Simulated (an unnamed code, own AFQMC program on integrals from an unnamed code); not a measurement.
# HBrF (doublet): quantum Monte Carlo beside coupled cluster at distance Br1–H2 along a hydrogen transfer = 1.504 Å, cc-pVTZ

How near does AFQMC come to the top of the ladder for HBrF (doublet)?

Program: unnamed code, Gaussian basis, and an in-house AFQMC program on its integrals; all values are calculated. Level of theory: cc-pVTZ, frozen cores. These are calculated values, not measurements.

Plan: PBE (unrestricted); CCSD(T) on UHF; r2SCAN (unrestricted); PBE0 (unrestricted); CCSDT(Q) on UHF; B3LYP (unrestricted); wB97M-V (unrestricted); B2PLYP (unrestricted); Phaseless AFQMC, CISD trial on UHF; Phaseless AFQMC, single-determinant trial on UHF.

## Step 1: What is computed

The geometry derives from fragments relaxed apart (PBE0/def2-TZVP) and kept rigid, so it is no stationary point. A hydrogen atom is moved between rigid fragments. No spin-orbit coupling is included. The filled d shell of Br may be among the frozen orbitals whatever the setting's name suggests; the logs give the count.

3 atoms, charge 0, spin multiplicity 2.

Atoms are counted from 1 here; the program's logs count them from 0.

Bond lengths: Br1–H2 1.504 Å, H2–F3 1.110 Å. Angles: Br1–H2–F3 180.0°.

As a file:

```xyz
3
BrFH
Br    0.00000    0.00000   -1.37267
H     0.00000    0.00000    0.13133
F     0.00000    0.00000    1.24133
```

## Step 2: PBE (unrestricted)

in.yaml reads:

```yaml
crystal:
  periodic: [false, false, false]
  atoms:
    - {symbol: Br, position_ang: [0.000000, 0.000000, -1.372667]}
    - {symbol: H, position_ang: [0.000000, 0.000000, 0.131333]}
    - {symbol: F, position_ang: [0.000000, 0.000000, 1.241333]}
basis:
  gaussian: {orbitals: cc-pVTZ}
magnetization: {spin_polarized: true, initial_magnetization: 1}
hamiltonian: {xc: {name: PBE}}
output: {orbitals: {seedname: orbitals}}
```

On the command line:

```console
> dft run in.yaml --threads 1 --pin off --events-out ev --progress --plain --max-ram 8192MiB --backend cpu
```

What it wrote:

```text
Functional definition: PBE
  name "PBE"
  cite "Perdew, Burke & Ernzerhof, Phys. Rev. Lett. 77, 3865 (1996) doi:10.1103/PhysRevLett.77.3865"
  parent pbe
  parameter kappa = 0.804
  parameter beta = 0.06672455060314922
  exchange = pbe_x(kappa = kappa, mu = beta*pi^2/3)
  correlation = pbe_c(beta = beta)
580 factors; their error is unknown
mean field evaluation 1: about -72762.7703 eV, gradient 3.3e1 eV
mean field evaluation 2: about -72723.6831 eV, gradient 1.1e2 eV
mean field evaluation 4: about -72765.7930 eV, gradient 1.1e1 eV
mean field evaluation 8: about -72765.7928 eV, gradient 1.1e1 eV
mean field evaluation 16: about -72766.4775 eV, gradient 7.4e-6 eV
mean field evaluation 32: about -72765.9160 eV, gradient 8.1e-3 eV
mean field evaluation 64: about -72766.3780 eV, gradient 1.3e0 eV
mean field evaluation 96: about -72766.3239 eV, gradient 5.7e0 eV
mean field -72766.47753366 eV, -2674.1187264722 hartree, gradient 4.7e-6 eV, S^2 0.751763; 12 other end points of the search recorded, 0 dependent functions left out
reference -72766.47755342 eV, -2674.1187271983 hartree; 23, 22 occupied and 64, 65 virtual orbitals, 580 factors
Total energy: -72766.47755342 eV, -2674.1187271983 hartree
```

Run time: 12 s. Hardware: 1 thread of AMD EPYC 7R13 (Zen 3), shared host; peak memory 1.6 GiB.

From the report: ⟨S²⟩ of the determinant 0.752 (pure doublet: 0.75).

## Step 3: CCSD(T) on UHF

Changes to in.yaml since step 2:

```diff
@@ -9,3 +9,2 @@
 magnetization: {spin_polarized: true, initial_magnetization: 1}
-hamiltonian: {xc: {name: PBE}}
-output: {orbitals: {seedname: orbitals}}
+correlation: {method: ccsd_t, electrons: outside_noble_gas, hamiltonian_folder: ham}
```

On the command line:

```console
> dft run in.yaml --threads 1 --pin off --events-out ev --progress --plain --max-ram 24576MiB --backend cuda --devices 0, --max-vram 18GiB
```

What it wrote, cut to the lines that bear on the results:

```text
Functional definition: HF
  name "HF"
  cite "Fock, Z. Phys. 61, 126 (1930) doi:10.1007/BF01340294"
  parent pbe
[...]
552 factors; integrals over basis functions are off by at most 1.3e-3 eV
[...]
mean field -72720.37410667 eV, -2672.4244567801 hartree, gradient 2.6e-6 eV, S^2 0.759376; 12 other end points of the search recorded, 0 dependent functions left out
determinant -72720.37410667 eV, -2672.4244567801 hartree, with singles and doubles -72732.40002129 eV, -2672.8664009909 hartree
determinant -72720.34716391 eV, -2672.4234666519 hartree, with singles and doubles -72732.40327859 eV, -2672.8665206945 hartree
determinant -72719.19039258 eV, -2672.3809560898 hartree, with singles and doubles -72730.21361228 eV, -2672.7860519418 hartree
determinant -72720.37410667 eV, -2672.4244567801 hartree, with singles and doubles -72732.40922611 eV, -2672.8667392621 hartree
determinant -72720.34716391 eV, -2672.4234666519 hartree, with singles and doubles -72732.41020942 eV, -2672.8667753977 hartree
15 core orbitals not correlated: weight in the atoms' cores, before any rotation towards them, 1.000 or more for the frozen orbitals, at most 0.000 for the correlated occupied ones
reference -72720.34716391 eV, -2672.4234666519 hartree; 8, 7 occupied and 64, 65 virtual orbitals, 552 factors
second order -11.36261756 eV of doubles, -0.00000000 eV of singles
cycle   1  -12.06304656 eV  change   -1.1e-6 eV  update   1.3e-6
perturbative correction -0.38023645 eV, -0.0139734318 hartree
Total energy: -72732.79044692 eV, -2672.8807488682 hartree
```

It took 14 s on 1 × NVIDIA H100 80GB HBM3 with 1 thread of AMD EPYC 7R13 (Zen 3), shared host; peak host memory 1.6 GiB.

From the report: ⟨S²⟩ of the determinant 0.803 (pure doublet: 0.75); correlation -12.4433 eV; T1 0.019; largest double amplitude 0.05.

This run also writes the integrals to the folder ham.

## Step 4: r2SCAN (unrestricted)

Changes to in.yaml since step 3:

```diff
@@ -9,2 +9,2 @@
 magnetization: {spin_polarized: true, initial_magnetization: 1}
-correlation: {method: ccsd_t, electrons: outside_noble_gas, hamiltonian_folder: ham}
+hamiltonian: {xc: {name: r2SCAN}}
```

On the command line:

```console
> dft run in.yaml --threads 1 --pin off --events-out ev --progress --plain --max-ram 8192MiB --backend cpu
```

What it wrote, cut to the lines that bear on the results:

```text
Functional definition: r2SCAN
  name "r2SCAN"
  cite "Furness, Kaplan, Ning, Perdew & Sun, J. Phys. Chem. Lett. 11, 8208 (2020) doi:10.1021/acs.jpclett.0c02405"
  cite "Furness, Kaplan, Ning, Perdew & Sun, J. Phys. Chem. Lett. 11, 9248 (2020) doi:10.1021/acs.jpclett.0c03077"
  parent r2scan
[...]
580 factors; their error is unknown
[...]
mean field -72777.90067023 eV, -2674.5385189982 hartree, gradient 2.3e-6 eV, S^2 0.755665; 12 other end points of the search recorded, 0 dependent functions left out
reference -72777.90067657 eV, -2674.5385192310 hartree; 23, 22 occupied and 64, 65 virtual orbitals, 580 factors
Total energy: -72777.90067657 eV, -2674.5385192310 hartree
```

Run time: 26 s. Hardware: 1 thread of AMD EPYC 7R13 (Zen 3), shared host; peak memory 1.6 GiB.

From the report: ⟨S²⟩ of the determinant 0.756 (pure doublet: 0.75).

## Step 5: PBE0 (unrestricted)

Changes to in.yaml since step 4:

```diff
@@ -9,2 +9,3 @@
 magnetization: {spin_polarized: true, initial_magnetization: 1}
-hamiltonian: {xc: {name: r2SCAN}}
+hamiltonian: {xc: {name: PBE0}}
+output: {orbitals: {seedname: orbitals}}
```

Same command.

What it wrote:

```text
Functional definition: PBE0
  name "PBE0"
  cite "Adamo & Barone, J. Chem. Phys. 110, 6158 (1999) doi:10.1063/1.478522"
  cite "Perdew, Burke & Ernzerhof, Phys. Rev. Lett. 77, 3865 (1996) doi:10.1103/PhysRevLett.77.3865"
  parent pbe
  parameter a = 0.25
  parameter kappa = 0.804
  parameter beta = 0.06672455060314922
  exchange = (1 - a)*pbe_x(kappa = kappa, mu = beta*pi^2/3) + a*exact_x
  correlation = pbe_c(beta = beta)
619 factors; their error is unknown
mean field evaluation 1: about -72765.3704 eV, gradient 2.9e1 eV
mean field evaluation 2: about -72743.3305 eV, gradient 8.1e1 eV
mean field evaluation 4: about -72768.2842 eV, gradient 3.0e0 eV
mean field evaluation 8: about -72768.5460 eV, gradient 1.9e-1 eV
mean field evaluation 16: about -72768.5461 eV, gradient 2.0e-5 eV
mean field evaluation 32: about -72768.6241 eV, gradient 7.8e-5 eV
mean field -72768.62414783 eV, -2674.1976130876 hartree, gradient 7.2e-6 eV, S^2 0.757899; 5 other end points of the search recorded, 0 dependent functions left out
reference -72768.62416256 eV, -2674.1976136291 hartree; 23, 22 occupied and 64, 65 virtual orbitals, 619 factors
Total energy: -72768.62416256 eV, -2674.1976136291 hartree
```

It took 11 s on 1 thread of AMD EPYC 7R13 (Zen 3), shared host; peak memory 1.6 GiB.

From the report: ⟨S²⟩ of the determinant 0.758 (pure doublet: 0.75).

## Step 6: CCSDT(Q) on UHF

Changes to in.yaml since step 5:

```diff
@@ -9,3 +9,2 @@
 magnetization: {spin_polarized: true, initial_magnetization: 1}
-hamiltonian: {xc: {name: PBE0}}
-output: {orbitals: {seedname: orbitals}}
+correlation: {method: ccsdt_q, electrons: outside_noble_gas}
```

On the command line:

```console
> dft run in.yaml --threads 1 --pin off --events-out ev --progress --plain --max-ram 24576MiB --backend cuda --devices 0, --max-vram 18GiB
```

What it wrote, cut to the lines that bear on the results:

```text
Functional definition: HF
  name "HF"
  cite "Fock, Z. Phys. 61, 126 (1930) doi:10.1007/BF01340294"
  parent pbe
[...]
983 factors; integrals over basis functions are off by at most 2.6e-7 eV
[...]
mean field -72720.37413855 eV, -2672.4244579518 hartree, gradient 2.8e-6 eV, S^2 0.759376; 11 other end points of the search recorded, 0 dependent functions left out
determinant -72720.37413855 eV, -2672.4244579518 hartree, with singles and doubles -72732.40009756 eV, -2672.8664037939 hartree
determinant -72720.34720346 eV, -2672.4234681056 hartree, with singles and doubles -72732.40336781 eV, -2672.8665239733 hartree
determinant -72719.19042360 eV, -2672.3809572298 hartree, with singles and doubles -72730.21368168 eV, -2672.7860544924 hartree
determinant -72720.37413855 eV, -2672.4244579518 hartree, with singles and doubles -72732.40927185 eV, -2672.8667409429 hartree
determinant -72720.34720346 eV, -2672.4234681056 hartree, with singles and doubles -72732.41026487 eV, -2672.8667774357 hartree
15 core orbitals not correlated: weight in the atoms' cores, before any rotation towards them, 1.000 or more for the frozen orbitals, at most 0.000 for the correlated occupied ones
reference -72720.34720346 eV, -2672.4234681056 hartree; 8, 7 occupied and 64, 65 virtual orbitals, 983 factors
second order -11.36266821 eV of doubles, -0.00000000 eV of singles
cycle   1  -11.69088165 eV  change   -3.3e-1 eV  update   8.2e-2
[...]
cycle  15  -12.46503309 eV  change    9.3e-8 eV  update   1.3e-6
perturbative correction -0.01908978 eV, -0.0007015363 hartree
Total energy: -72732.83132633 eV, -2672.8822511589 hartree
```

Wall time 40 s (1 × NVIDIA H100 80GB HBM3 with 1 thread of AMD EPYC 7R13 (Zen 3), shared host); peak host memory 1.6 GiB.

From the report: ⟨S²⟩ of the determinant 0.803 (pure doublet: 0.75); correlation -12.4841 eV; T1 0.020; largest double amplitude 0.05.

## Step 7: B3LYP (unrestricted)

Changes to in.yaml since step 6:

```diff
@@ -9,2 +9,2 @@
 magnetization: {spin_polarized: true, initial_magnetization: 1}
-correlation: {method: ccsdt_q, electrons: outside_noble_gas}
+hamiltonian: {xc: {name: B3LYP}}
```

On the command line:

```console
> dft run in.yaml --threads 1 --pin off --events-out ev --progress --plain --max-ram 8192MiB --backend cpu
```

What it wrote, cut to the lines that bear on the results:

```text
Functional definition: B3LYP
  name "B3LYP"
  cite "Stephens, Devlin, Chabalowski & Frisch, J. Phys. Chem. 98, 11623 (1994) doi:10.1021/j100096a001"
  cite "Becke, Phys. Rev. A 38, 3098 (1988) doi:10.1103/PhysRevA.38.3098"
  cite "Lee, Yang & Parr, Phys. Rev. B 37, 785 (1988) doi:10.1103/PhysRevB.37.785"
  cite "Vosko, Wilk & Nusair, Can. J. Phys. 58, 1200 (1980) doi:10.1139/p80-159"
[...]
610 factors; their error is unknown
[...]
mean field -72780.25492959 eV, -2674.6250364339 hartree, gradient 9.2e-6 eV, S^2 0.755797; 11 other end points of the search recorded, 0 dependent functions left out
reference -72780.25508153 eV, -2674.6250420176 hartree; 23, 22 occupied and 64, 65 virtual orbitals, 610 factors
Total energy: -72780.25508153 eV, -2674.6250420176 hartree
```

It took 16 s on 1 thread of AMD EPYC 7R13 (Zen 3), shared host; peak memory 1.6 GiB.

From the report: ⟨S²⟩ of the determinant 0.756 (pure doublet: 0.75).

(Part 1 of 2 ends here.)
